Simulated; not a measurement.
# C2H6AlFO: single points with varied inputs

How do the results and run time of C2H6AlFO respond when the settings are drawn wide?

Program: an electronic-structure code, Gaussian basis. Level of theory: the settings change from run to run. These are calculated values, not measurements.

### Step 1. The geometry

The structure was relaxed beforehand with PBE0-D4 in a triple-zeta def2 set.

SMILES `C[O][Al]([CH3])[F]`, 11 atoms, charge 0, spin multiplicity 1.

Atoms are counted from 1 here; the program's logs count them from 0.

Bond lengths: C1–O2 1.398 Å, C1–H6 1.095 Å, C1–H7 1.095 Å, C1–H8 1.096 Å, O2–Al3 1.678 Å, Al3–C4 1.930 Å, Al3–F5 1.654 Å, C4–H9 1.094 Å, C4–H10 1.093 Å, C4–H11 1.091 Å. Angles: O2–C1–H6 110.0°, O2–C1–H7 110.0°, O2–C1–H8 112.5°, H6–C1–H7 107.9°, H6–C1–H8 108.2°, H7–C1–H8 108.2°, C1–O2–Al3 136.5°, O2–Al3–C4 121.5°, O2–Al3–F5 117.9°, C4–Al3–F5 120.6°, Al3–C4–H9 110.9°, Al3–C4–H10 111.0°, Al3–C4–H11 111.5°, H9–C4–H10 106.8°, H9–C4–H11 108.2°, H10–C4–H11 108.3°.

Coordinates:

```
C    -1.8980    1.1846   -0.2613
O    -0.9453    0.1939   -0.0039
Al    0.7266    0.0701   -0.0637
C     1.6333   -1.5689    0.3997
F     1.5857    1.4026   -0.5348
H    -2.5853    0.8491   -1.0448
H    -2.4871    1.3815    0.6404
H    -1.4445    2.1281   -0.5859
H     2.2105   -1.9482   -0.4482
H     2.3418   -1.4064    1.2166
H     0.9278   -2.3431    0.7064
```

### Step 2. LC-wPBE/def2-TZVPP

Set apart from the defaults: atoms shaken by 0.08 Å.

in.yaml reads:

```yaml
crystal:
  periodic: [false, false, false]
  atoms:
    - {symbol: C, position_ang: [-1.729057, 1.211687, -0.125729]}
    - {symbol: O, position_ang: [-0.968069, 0.250782, 0.052789]}
    - {symbol: Al, position_ang: [0.582520, 0.093319, -0.071051]}
    - {symbol: C, position_ang: [1.640485, -1.591104, 0.370376]}
    - {symbol: F, position_ang: [1.542866, 1.248063, -0.575365]}
    - {symbol: H, position_ang: [-2.508392, 0.841237, -1.030639]}
    - {symbol: H, position_ang: [-2.619778, 1.421699, 0.559151]}
    - {symbol: H, position_ang: [-1.371075, 2.087948, -0.611248]}
    - {symbol: H, position_ang: [2.256358, -2.030616, -0.525533]}
    - {symbol: H, position_ang: [2.305627, -1.519585, 1.253167]}
    - {symbol: H, position_ang: [1.030629, -2.285974, 0.773125]}
basis:
  gaussian: {orbitals: def2-TZVPP}
hamiltonian: {xc: {name: LC-wPBE}}
```

Started as:

```console
$ dft run in.yaml --threads 4 --pin off --events-out ev --progress --plain --max-ram 10444MiB
```

The log of the run:

```text
Functional definition: LC-wPBE
  name "LC-wPBE"
  cite "Vydrov & Scuseria, J. Chem. Phys. 125, 234109 (2006) doi:10.1063/1.2409292"
  cite "Heyd & Scuseria, J. Chem. Phys. 120, 7274 (2004) doi:10.1063/1.1668634"
  cite "Ernzerhof & Perdew, J. Chem. Phys. 109, 3313 (1998) doi:10.1063/1.476928"
  cite "Perdew, Burke & Ernzerhof, Phys. Rev. Lett. 77, 3865 (1996) doi:10.1103/PhysRevLett.77.3865"
  parent pbe
  parameter omega = 0.4/bohr
  exchange = pbe_x_sr(omega) + exact_x_lr(omega)
  correlation = pbe_c
1290 factors; their error is unknown
430 factors; integrals over basis functions are off by at most 2.2e-5 eV
mean field evaluation 1: about -13523.6598 eV, gradient 6.7e1 eV
mean field evaluation 2: about -13524.6937 eV, gradient 6.7e1 eV
mean field evaluation 4: about -13531.2061 eV, gradient 2.2e0 eV
mean field evaluation 8: about -13531.2210 eV, gradient 1.3e-1 eV
mean field evaluation 16: about -13531.1987 eV, gradient 1.7e-4 eV
mean field -13531.19868873 eV, -497.2623800349 hartree, gradient 7.0e-5 eV, S^2 0.000000; 0 other end points of the search recorded, 0 dependent functions left out
reference -13531.19868874 eV, -497.2623800352 hartree; 24, 24 occupied and 226, 226 virtual orbitals, 1290 factors
Total energy: -13531.19868874 eV, -497.2623800352 hartree
```

It took 1.8 s on 4 threads of Arm Neoverse V2, shared host.

### Step 3. wB97X/cc-pVTZ-DK

This run has atoms shaken by 0.15 Å, finite nuclei.

in.yaml reads:

```yaml
crystal:
  periodic: [false, false, false]
  atoms:
    - {symbol: C, position_ang: [-1.858250, 1.026768, -0.210263]}
    - {symbol: O, position_ang: [-0.849344, 0.237346, -0.186856]}
    - {symbol: Al, position_ang: [0.490248, 0.144559, -0.222790]}
    - {symbol: C, position_ang: [1.785222, -1.496043, 0.342282]}
    - {symbol: F, position_ang: [1.393447, 1.379775, -0.443449]}
    - {symbol: H, position_ang: [-2.636014, 0.744263, -1.222564]}
    - {symbol: H, position_ang: [-2.266694, 1.386155, 0.578599]}
    - {symbol: H, position_ang: [-1.267303, 2.267734, -0.508545]}
    - {symbol: H, position_ang: [2.319123, -1.891819, -0.843169]}
    - {symbol: H, position_ang: [2.179153, -1.473255, 1.350575]}
    - {symbol: H, position_ang: [0.948439, -2.235650, 1.033894]}
basis:
  gaussian: {orbitals: cc-pVTZ-DK, nuclear_model: gaussian}
hamiltonian: {xc: {name: wB97X}}
output: {forces: true}
```

Same command.

The log of the run, cut to the lines that bear on the results:

```text
Functional definition: wB97X
  name "wB97X"
  cite "Chai & Head-Gordon, J. Chem. Phys. 128, 084106 (2008) doi:10.1063/1.2834918"
  cite "Becke, J. Chem. Phys. 107, 8554 (1997) doi:10.1063/1.475007"
[...]
  # The coefficients of nought are those of the uniform gas.
[...]
      + exact_x_lr(omega)
[...]
      + integral(e_c_pw_opposite_spin*poly(b97_u_opposite, 1, cos1, cos2, cos3, cos4))
1278 factors; their error is unknown
321 factors; integrals over basis functions are off by at most 1.4e-5 eV
[...]
mean field -13545.41119729 eV, -497.7846800909 hartree, gradient 8.0e-5 eV, S^2 0.000000; 0 other end points of the search recorded, 0 dependent functions left out
[...]
reference -13545.41115633 eV, -497.7846785858 hartree; 24, 24 occupied and 214, 214 virtual orbitals, 1278 factors
Total energy: -13545.41115633 eV, -497.7846785858 hartree
Relativity: scalar
[...]
Atom 1 at    -0.849344     0.237346    -0.186856 Å, force   -21.867110    -1.268417     1.583473 eV/Å
Atom 2 at     0.490248     0.144559    -0.222790 Å, force    24.921546    -7.513875     1.391615 eV/Å
Atom 3 at     1.785222    -1.496043     0.342282 Å, force    -4.075909    -1.233528    -1.546295 eV/Å
Atom 4 at     1.393447     1.379775    -0.443449 Å, force     2.554155     4.084823    -1.018436 eV/Å
Atom 5 at    -2.636014     0.744263    -1.222564 Å, force     1.992186     1.095976     3.479092 eV/Å
Atom 6 at    -2.266694     1.386155     0.578599 Å, force    -3.227333     0.907460     5.707559 eV/Å
Atom 7 at    -1.267303     2.267734    -0.508545 Å, force    -2.100197    -3.031345     0.174116 eV/Å
Atom 8 at     2.319123    -1.891819    -0.843169 Å, force    -1.404930     0.560890     4.755509 eV/Å
Atom 9 at     2.179153    -1.473255     1.350575 Å, force     2.260047     1.000939    -0.631718 eV/Å
Atom 10 at     0.948439    -2.235650     1.033894 Å, force     1.501841     0.873040    -3.428838 eV/Å
Dipole moment:    -0.499010    -0.070372    -0.007818 e Å
```

Run time: 6.5 s. Hardware: 4 threads of Arm Neoverse V2, shared host; peak memory 0.73 GiB.

Largest force 26.067 eV/Å, dipole 2.42 D.

### Step 4. PBEsol/pcseg-2

Options: coordinates scaled by 1.05, D3(BJ) with three-body dispersion, relativity set to none.

in.yaml reads:

```yaml
crystal:
  periodic: [false, false, false]
  atoms:
    - {symbol: C, position_ang: [-1.992939, 1.243803, -0.274383]}
    - {symbol: O, position_ang: [-0.992566, 0.203631, -0.004115]}
    - {symbol: Al, position_ang: [0.762885, 0.073620, -0.066883]}
    - {symbol: C, position_ang: [1.715014, -1.647376, 0.419655]}
    - {symbol: F, position_ang: [1.664991, 1.472700, -0.561495]}
    - {symbol: H, position_ang: [-2.714599, 0.891508, -1.097034]}
    - {symbol: H, position_ang: [-2.611453, 1.450563, 0.672372]}
    - {symbol: H, position_ang: [-1.516686, 2.234483, -0.615166]}
    - {symbol: H, position_ang: [2.320979, -2.045628, -0.470656]}
    - {symbol: H, position_ang: [2.458876, -1.476743, 1.277387]}
    - {symbol: H, position_ang: [0.974166, -2.460305, 0.741737]}
basis:
  gaussian: {orbitals: pcseg-2}
hamiltonian: {xc: {name: PBEsol}, dispersion: d3bjatm, pseudopotentials: {relativity: none}}
output: {forces: true}
```

Same command.

The log of the run, cut to the lines that bear on the results:

```text
Functional definition: PBEsol
  name "PBEsol"
  cite "Perdew et al., Phys. Rev. Lett. 100, 136406 (2008) doi:10.1103/PhysRevLett.100.136406"
  cite "Perdew, Burke & Ernzerhof, Phys. Rev. Lett. 77, 3865 (1996) doi:10.1103/PhysRevLett.77.3865"
  parent pbesol
[...]
1201 factors; their error is unknown
[...]
mean field -13489.99757266 eV, -495.7482669467 hartree, gradient 2.4e-5 eV, S^2 0.000000; 0 other end points of the search recorded, 0 dependent functions left out
[...]
reference -13489.99763555 eV, -495.7482692575 hartree; 24, 24 occupied and 214, 214 virtual orbitals, 1201 factors
Total energy: -13490.06361214 eV, -495.7506938527 hartree
Atom 0 at    -1.992939     1.243803    -0.274383 Å, force     0.350391    -0.121580     0.017164 eV/Å
Atom 1 at    -0.992566     0.203631    -0.004115 Å, force     0.292937     0.981714    -0.328535 eV/Å
Atom 2 at     0.762885     0.073620    -0.066883 Å, force    -0.323466     0.618178    -0.173881 eV/Å
Atom 3 at     1.715014    -1.647376     0.419655 Å, force     0.115012    -0.184753     0.046255 eV/Å
Atom 4 at     1.664991     1.472700    -0.561495 Å, force    -0.878927    -1.392523     0.490619 eV/Å
Atom 5 at    -2.714599     0.891508    -1.097034 Å, force     0.887073     0.289017     0.921705 eV/Å
Atom 6 at    -2.611453     1.450563     0.672372 Å, force     0.774990    -0.321209    -1.008299 eV/Å
Atom 7 at    -1.516686     2.234483    -0.615166 Å, force    -0.472528    -1.141301     0.388229 eV/Å
Atom 8 at     2.320979    -2.045628    -0.470656 Å, force    -0.699862     0.479046     0.976758 eV/Å
Atom 9 at     2.458876    -1.476743     1.277387 Å, force    -0.853760    -0.150199    -0.960551 eV/Å
Atom 10 at     0.974166    -2.460305     0.741737 Å, force     0.808140     0.943610    -0.369462 eV/Å
Dipole moment:    -0.131159    -0.203447     0.071259 e Å
```

Run time: 1.7 s. Hardware: 4 threads of Arm Neoverse V2, shared host.

Largest force 1.718 eV/Å, dipole 1.21 D.

### Step 5. wB97X-V/ANO-RCC-VTZP

in.yaml reads:

```yaml
crystal:
  periodic: [false, false, false]
  atoms:
    - {symbol: C, position_ang: [-1.898037, 1.184575, -0.261317]}
    - {symbol: O, position_ang: [-0.945301, 0.193934, -0.003919]}
    - {symbol: Al, position_ang: [0.726557, 0.070114, -0.063698]}
    - {symbol: C, position_ang: [1.633346, -1.568929, 0.399671]}
    - {symbol: F, position_ang: [1.585706, 1.402572, -0.534757]}
    - {symbol: H, position_ang: [-2.585332, 0.849055, -1.044794]}
    - {symbol: H, position_ang: [-2.487098, 1.381488, 0.640355]}
    - {symbol: H, position_ang: [-1.444463, 2.128079, -0.585872]}
    - {symbol: H, position_ang: [2.210456, -1.948218, -0.448244]}
    - {symbol: H, position_ang: [2.341786, -1.406422, 1.216559]}
    - {symbol: H, position_ang: [0.927778, -2.343147, 0.706416]}
basis:
  gaussian: {orbitals: ANO-RCC-VTZP}
hamiltonian: {xc: {name: wB97X-V}}
output: {forces: true}
```

Same command.

The log of the run, cut to the lines that bear on the results:

```text
Functional definition: wB97X-V
  name "wB97X-V"
  cite "Mardirossian & Head-Gordon, Phys. Chem. Chem. Phys. 16, 9904 (2014) doi:10.1039/C3CP54374A"
  cite "Becke, J. Chem. Phys. 107, 8554 (1997) doi:10.1063/1.475007"
  cite "Vydrov & Van Voorhis, J. Chem. Phys. 133, 244103 (2010) doi:10.1063/1.3521275"
[...]
      + integral(e_c_pw_opposite_spin*poly(b97_u_opposite, cos0, cos1)) + vv10(b, c)
1589 factors; their error is unknown
427 factors; integrals over basis functions are off by at most 9.5e-6 eV
[...]
mean field -13553.24329268 eV, -498.0725042878 hartree, gradient 1.1e-5 eV, S^2 0.000000; 0 other end points of the search recorded, 0 dependent functions left out
[...]
reference -13553.24328900 eV, -498.0725041524 hartree; 24, 24 occupied and 214, 214 virtual orbitals, 1589 factors
Total energy: -13553.24328900 eV, -498.0725041524 hartree
Relativity: scalar
[...]
Atom 1 at    -0.945301     0.193934    -0.003919 Å, force    -0.002427    -0.188530     0.059733 eV/Å
Atom 2 at     0.726557     0.070114    -0.063698 Å, force     0.017919    -0.288975     0.092277 eV/Å
Atom 3 at     1.633346    -1.568929     0.399671 Å, force     0.017985    -0.002475    -0.002249 eV/Å
Atom 4 at     1.585706     1.402572    -0.534757 Å, force     0.176363     0.285012    -0.101017 eV/Å
Atom 5 at    -2.585332     0.849055    -1.044794 Å, force     0.011442    -0.007045     0.001449 eV/Å
Atom 6 at    -2.487098     1.381488     0.640355 Å, force     0.011926    -0.007319     0.001870 eV/Å
Atom 7 at    -1.444463     2.128079    -0.585872 Å, force     0.027605    -0.005331     0.000173 eV/Å
Atom 8 at     2.210456    -1.948218    -0.448244 Å, force     0.007046    -0.010161    -0.005268 eV/Å
Atom 9 at     2.341786    -1.406422     1.216559 Å, force     0.007828    -0.004919     0.009742 eV/Å
Atom 10 at     0.927778    -2.343147     0.706416 Å, force    -0.002770    -0.009524     0.003573 eV/Å
Dipole moment:    -0.125923    -0.159155     0.057102 e Å
```

Wall time 15 s (4 threads of Arm Neoverse V2, shared host); peak memory 1.2 GiB.

Largest force 0.368 eV/Å, dipole 1.01 D.

(Continued in part 2 of 2.)
